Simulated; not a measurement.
# The titanium atom (triplet): density functionals in def2-TZVP

Aim: run the titanium atom (triplet) with a set of functionals in one basis and compare levels, spin and time.

The runs use an electronic-structure code, Gaussian basis; def2-TZVP, all electrons in the functionals, frozen cores in the correlation of double hybrids and RPA.

To be run: SPW92, PBE, BLYP, revPBE, r2SCAN, B97M-V, PBE0, B3LYP, r2SCANh, r2SCAN0, BHLYP, CAM-B3LYP, wB97X-V, wB97M-V, HSE06, B2PLYP, PBE-QIDH.

4 further runs of the same task are left out: 4 for a known fault of the program.

## Step 1: The atom

A free atom, in its lowest state of this spin that the program finds.

1 atom, charge 0, spin multiplicity 3.

No dispersion term is added; B97M-V, wB97X-V, wB97M-V hold VV10 nonlocal correlation. B3LYP takes the VWN-RPA correlation. HSE06 is the plane-wave form.

## Step 2: SPW92 (unrestricted)

Input file in.yaml:

```yaml
crystal:
  periodic: [false, false, false]
  atoms:
    - {symbol: Ti, position_ang: [0.000000, 0.000000, 0.000000]}
basis:
  gaussian: {orbitals: def2-TZVP}
magnetization: {spin_polarized: true, initial_magnetization: 2}
hamiltonian: {xc: {name: SPW92}}
```

Launch:

```bash
$ dft run in.yaml --threads 1 --pin off --events-out ev --progress --plain --max-ram 2393MiB
```

Output:

```text
Functional definition: SPW92
  name "SPW92"
  cite "Dirac, Proc. Camb. Phil. Soc. 26, 376 (1930) doi:10.1017/S0305004100016108"
  cite "Slater, Phys. Rev. 81, 385 (1951) doi:10.1103/PhysRev.81.385"
  cite "Perdew & Wang, Phys. Rev. B 45, 13244 (1992) doi:10.1103/PhysRevB.45.13244"
  exchange = slater_x
  correlation = pw_c
413 factors; their error is unknown
mean field evaluation 1: about -23036.8606 eV, gradient 6.0e1 eV
mean field evaluation 2: about -22988.2685 eV, gradient 1.2e2 eV
mean field evaluation 4: about -23054.2332 eV, gradient 1.2e1 eV
mean field evaluation 8: about -23053.9465 eV, gradient 1.5e1 eV
mean field evaluation 16: about -23055.4648 eV, gradient 2.4e-3 eV
mean field evaluation 32: about -23055.4764 eV, gradient 6.9e-2 eV
mean field evaluation 64: about -23055.4785 eV, gradient 5.9e-3 eV
mean field evaluation 96: about -23054.5953 eV, gradient 4.2e-4 eV
mean field evaluation 128: about -23055.4785 eV, gradient 9.7e-2 eV
mean field evaluation 160: about -23055.4685 eV, gradient 4.5e-1 eV
mean field evaluation 192: about -23052.5260 eV, gradient 1.8e1 eV
mean field evaluation 224: about -23055.3161 eV, gradient 4.3e0 eV
mean field evaluation 256: about -23055.4785 eV, gradient 7.2e-3 eV
mean field evaluation 288: about -23055.4785 eV, gradient 2.3e-5 eV
mean field -23055.47851873 eV, -847.2732079988 hartree, gradient 7.4e-6 eV, S^2 2.403637; 17 other end points of the search recorded, 0 dependent functions left out
reference -23055.47854237 eV, -847.2732088675 hartree; 12, 10 occupied and 33, 35 virtual orbitals, 413 factors
Total energy: -23055.47854237 eV, -847.2732088675 hartree
```

Wall time 2.8 s (1 thread of AMD EPYC 9R45, shared host).

From the report: ⟨S²⟩ of the determinant 2.404 (pure triplet: 2.00).

## Step 3: PBE (unrestricted)

in.yaml, as its differences from that of step 2:

```diff
@@ -7,2 +7,3 @@
 magnetization: {spin_polarized: true, initial_magnetization: 2}
-hamiltonian: {xc: {name: SPW92}}
+hamiltonian: {xc: {name: PBE}}
+output: {orbitals: {seedname: orbitals}}
```

Same command.

Output (excerpt; [...] marks lines left out):

```text
Functional definition: PBE
  name "PBE"
  cite "Perdew, Burke & Ernzerhof, Phys. Rev. Lett. 77, 3865 (1996) doi:10.1103/PhysRevLett.77.3865"
  parent pbe
[...]
413 factors; their error is unknown
[...]
mean field -23105.37558677 eV, -849.1068914276 hartree, gradient 9.3e-6 eV, S^2 2.476492; 31 other end points of the search recorded, 0 dependent functions left out
reference -23105.37561164 eV, -849.1068923417 hartree; 12, 10 occupied and 33, 35 virtual orbitals, 413 factors
Total energy: -23105.37561164 eV, -849.1068923417 hartree
```

Wall time 9.5 s (1 thread of AMD EPYC 9R45, shared host).

From the report: ⟨S²⟩ of the determinant 2.476 (pure triplet: 2.00).

## Step 4: BLYP (unrestricted)

in.yaml, as its differences from that of step 3:

```diff
@@ -7,3 +7,2 @@
 magnetization: {spin_polarized: true, initial_magnetization: 2}
-hamiltonian: {xc: {name: PBE}}
-output: {orbitals: {seedname: orbitals}}
+hamiltonian: {xc: {name: BLYP}}
```

The command is unchanged.

Output (excerpt; [...] marks lines left out):

```text
Functional definition: BLYP
  name "BLYP"
  cite "Becke, Phys. Rev. A 38, 3098 (1988) doi:10.1103/PhysRevA.38.3098"
  cite "Lee, Yang & Parr, Phys. Rev. B 37, 785 (1988) doi:10.1103/PhysRevB.37.785"
[...]
413 factors; their error is unknown
[...]
mean field -23112.49035253 eV, -849.3683542468 hartree, gradient 2.1e-6 eV, S^2 2.340509; 17 other end points of the search recorded, 0 dependent functions left out
reference -23112.49054095 eV, -849.3683611711 hartree; 12, 10 occupied and 33, 35 virtual orbitals, 413 factors
Total energy: -23112.49054095 eV, -849.3683611711 hartree
```

Wall time 9 s (1 thread of AMD EPYC 9R45, shared host).

From the report: ⟨S²⟩ of the determinant 2.341 (pure triplet: 2.00).

## Step 5: revPBE (unrestricted)

in.yaml, as its differences from that of step 4:

```diff
@@ -7,2 +7,2 @@
 magnetization: {spin_polarized: true, initial_magnetization: 2}
-hamiltonian: {xc: {name: BLYP}}
+hamiltonian: {xc: {name: revPBE}}
```

Launched as before.

Output (excerpt; [...] marks lines left out):

```text
Functional definition: revPBE
  name "revPBE"
  cite "Zhang & Yang, Phys. Rev. Lett. 80, 890 (1998) doi:10.1103/PhysRevLett.80.890"
  cite "Perdew, Burke & Ernzerhof, Phys. Rev. Lett. 77, 3865 (1996) doi:10.1103/PhysRevLett.77.3865"
[...]
413 factors; their error is unknown
[...]
mean field -23108.91569055 eV, -849.2369878421 hartree, gradient 1.5e-5 eV, S^2 2.540834; 5 other end points of the search recorded, 0 dependent functions left out
reference -23108.91572146 eV, -849.2369889779 hartree; 12, 10 occupied and 33, 35 virtual orbitals, 413 factors
Total energy: -23108.91572146 eV, -849.2369889779 hartree
```

It took 3.9 s on 1 thread of AMD EPYC 9R45, shared host.

From the report: ⟨S²⟩ of the determinant 2.541 (pure triplet: 2.00). The determinant is far from a pure spin state, so its energy mixes those of several spin states (harmless only where they are near-degenerate, as at dissociation).

## Step 6: r2SCAN (unrestricted)

in.yaml, as its differences from that of step 5:

```diff
@@ -7,2 +7,2 @@
 magnetization: {spin_polarized: true, initial_magnetization: 2}
-hamiltonian: {xc: {name: revPBE}}
+hamiltonian: {xc: {name: r2SCAN}}
```

The command is unchanged.

Output (excerpt; [...] marks lines left out):

```text
Functional definition: r2SCAN
  name "r2SCAN"
  cite "Furness, Kaplan, Ning, Perdew & Sun, J. Phys. Chem. Lett. 11, 8208 (2020) doi:10.1021/acs.jpclett.0c02405"
  cite "Furness, Kaplan, Ning, Perdew & Sun, J. Phys. Chem. Lett. 11, 9248 (2020) doi:10.1021/acs.jpclett.0c03077"
  parent r2scan
[...]
413 factors; their error is unknown
[...]
mean field -23110.69113635 eV, -849.3022342716 hartree, gradient 2.6e-5 eV, S^2 2.556712; 5 other end points of the search recorded, 0 dependent functions left out
reference -23110.69116128 eV, -849.3022351878 hartree; 12, 10 occupied and 33, 35 virtual orbitals, 413 factors
Total energy: -23110.69116128 eV, -849.3022351878 hartree
```

It took 8 s on 1 thread of AMD EPYC 9R45, shared host.

From the report: ⟨S²⟩ of the determinant 2.557 (pure triplet: 2.00). The determinant is far from a pure spin state, so its energy mixes those of several spin states (harmless only where they are near-degenerate, as at dissociation).

## Step 7: B97M-V (unrestricted)

in.yaml, as its differences from that of step 6:

```diff
@@ -7,2 +7,2 @@
 magnetization: {spin_polarized: true, initial_magnetization: 2}
-hamiltonian: {xc: {name: r2SCAN}}
+hamiltonian: {xc: {name: B97M-V}}
```

Same command.

Output (excerpt; [...] marks lines left out):

```text
Functional definition: B97M-V
  name "B97M-V"
  cite "Mardirossian & Head-Gordon, J. Chem. Phys. 142, 074111 (2015) doi:10.1063/1.4907719"
  cite "Becke, J. Chem. Phys. 107, 8554 (1997) doi:10.1063/1.475007"
  cite "Vydrov & Van Voorhis, J. Chem. Phys. 133, 244103 (2010) doi:10.1063/1.3521275"
  # Of w^i u^j: cxij and so on, Table III.
[...]
  gx(w, u) = cx00 + cx01*u + cx02*u^2 + (cx10 + cx11*u)*w
  gss(w, u) = css00 + css02*u^2 + css10*w + (css32*w^3 + css42*w^4)*u^2
  gos(w, u) = cos00 + cos01*u + cos03*u^3 + cos10*w + cos32*w^3*u^2
[...]
      + integral(e_c_pw_mod_opposite_spin*gos(b97_w_opposite, b97_u_opposite)) + vv10(b, c)
413 factors; their error is unknown
[...]
mean field -23105.91846212 eV, -849.1268417288 hartree, gradient 5.8e-6 eV, S^2 2.004548; 7 other end points of the search recorded, 0 dependent functions left out
reference -23105.91849959 eV, -849.1268431059 hartree; 12, 10 occupied and 33, 35 virtual orbitals, 413 factors
Total energy: -23105.91849959 eV, -849.1268431059 hartree
```

Wall time 27 s (1 thread of AMD EPYC 9R45, shared host).

From the report: ⟨S²⟩ of the determinant 2.005 (pure triplet: 2.00).

## Step 8: PBE0 (unrestricted)

in.yaml, as its differences from that of step 7:

```diff
@@ -7,2 +7,3 @@
 magnetization: {spin_polarized: true, initial_magnetization: 2}
-hamiltonian: {xc: {name: B97M-V}}
+hamiltonian: {xc: {name: PBE0}}
+output: {orbitals: {seedname: orbitals}}
```

The command is unchanged.

Output (excerpt; [...] marks lines left out):

```text
Functional definition: PBE0
  name "PBE0"
  cite "Adamo & Barone, J. Chem. Phys. 110, 6158 (1999) doi:10.1063/1.478522"
  cite "Perdew, Burke & Ernzerhof, Phys. Rev. Lett. 77, 3865 (1996) doi:10.1103/PhysRevLett.77.3865"
  parent pbe
[...]
277 factors; integrals over basis functions are off by at most 1.4e-4 eV
[...]
mean field -23106.36274565 eV, -849.1431688473 hartree, gradient 8.7e-6 eV, S^2 2.002910; 5 other end points of the search recorded, 0 dependent functions left out
reference -23106.36276436 eV, -849.1431695349 hartree; 12, 10 occupied and 33, 35 virtual orbitals, 277 factors
Total energy: -23106.36276436 eV, -849.1431695349 hartree
```

Run time: 1.7 s. Hardware: 1 thread of AMD EPYC 9R45, shared host.

From the report: ⟨S²⟩ of the determinant 2.003 (pure triplet: 2.00).

## Step 9: B3LYP (unrestricted)

in.yaml, as its differences from that of step 8:

```diff
@@ -7,3 +7,2 @@
 magnetization: {spin_polarized: true, initial_magnetization: 2}
-hamiltonian: {xc: {name: PBE0}}
-output: {orbitals: {seedname: orbitals}}
+hamiltonian: {xc: {name: B3LYP}}
```

The command is unchanged.

Output (excerpt; [...] marks lines left out):

```text
Functional definition: B3LYP
  name "B3LYP"
  cite "Stephens, Devlin, Chabalowski & Frisch, J. Phys. Chem. 98, 11623 (1994) doi:10.1021/j100096a001"
  cite "Becke, Phys. Rev. A 38, 3098 (1988) doi:10.1103/PhysRevA.38.3098"
  cite "Lee, Yang & Parr, Phys. Rev. B 37, 785 (1988) doi:10.1103/PhysRevB.37.785"
  cite "Vosko, Wilk & Nusair, Can. J. Phys. 58, 1200 (1980) doi:10.1139/p80-159"
[...]
277 factors; integrals over basis functions are off by at most 1.4e-4 eV
[...]
mean field -23112.45488637 eV, -849.3670508896 hartree, gradient 1.5e-6 eV, S^2 2.002119; 9 other end points of the search recorded, 0 dependent functions left out
reference -23112.45502833 eV, -849.3670561065 hartree; 12, 10 occupied and 33, 35 virtual orbitals, 277 factors
Total energy: -23112.45502833 eV, -849.3670561065 hartree
```

Run time: 2.6 s. Hardware: 1 thread of AMD EPYC 9R45, shared host.

From the report: ⟨S²⟩ of the determinant 2.002 (pure triplet: 2.00).

## Step 10: r2SCANh (unrestricted)

in.yaml, as its differences from that of step 9:

```diff
@@ -7,2 +7,2 @@
 magnetization: {spin_polarized: true, initial_magnetization: 2}
-hamiltonian: {xc: {name: B3LYP}}
+hamiltonian: {xc: {name: r2SCANh}}
```

Same command.

Output (excerpt; [...] marks lines left out):

```text
Functional definition: r2SCANh
  name "r2SCANh"
  cite "Bursch, Neugebauer, Ehlert & Grimme, J. Chem. Phys. 156, 134105 (2022) doi:10.1063/5.0086040"
  cite "Furness, Kaplan, Ning, Perdew & Sun, J. Phys. Chem. Lett. 11, 8208 (2020) doi:10.1021/acs.jpclett.0c02405"
  cite "Furness, Kaplan, Ning, Perdew & Sun, J. Phys. Chem. Lett. 11, 9248 (2020) doi:10.1021/acs.jpclett.0c03077"
  parent r2scan
[...]
277 factors; integrals over basis functions are off by at most 1.4e-4 eV
[...]
mean field -23110.56835955 eV, -849.2977223075 hartree, gradient 2.7e-6 eV, S^2 2.432326; 32 other end points of the search recorded, 0 dependent functions left out
reference -23110.56838182 eV, -849.2977231259 hartree; 12, 10 occupied and 33, 35 virtual orbitals, 277 factors
Total energy: -23110.56838182 eV, -849.2977231259 hartree
```

It took 19 s on 1 thread of AMD EPYC 9R45, shared host.

From the report: ⟨S²⟩ of the determinant 2.432 (pure triplet: 2.00).

(Part 1 of 2 ends here.)
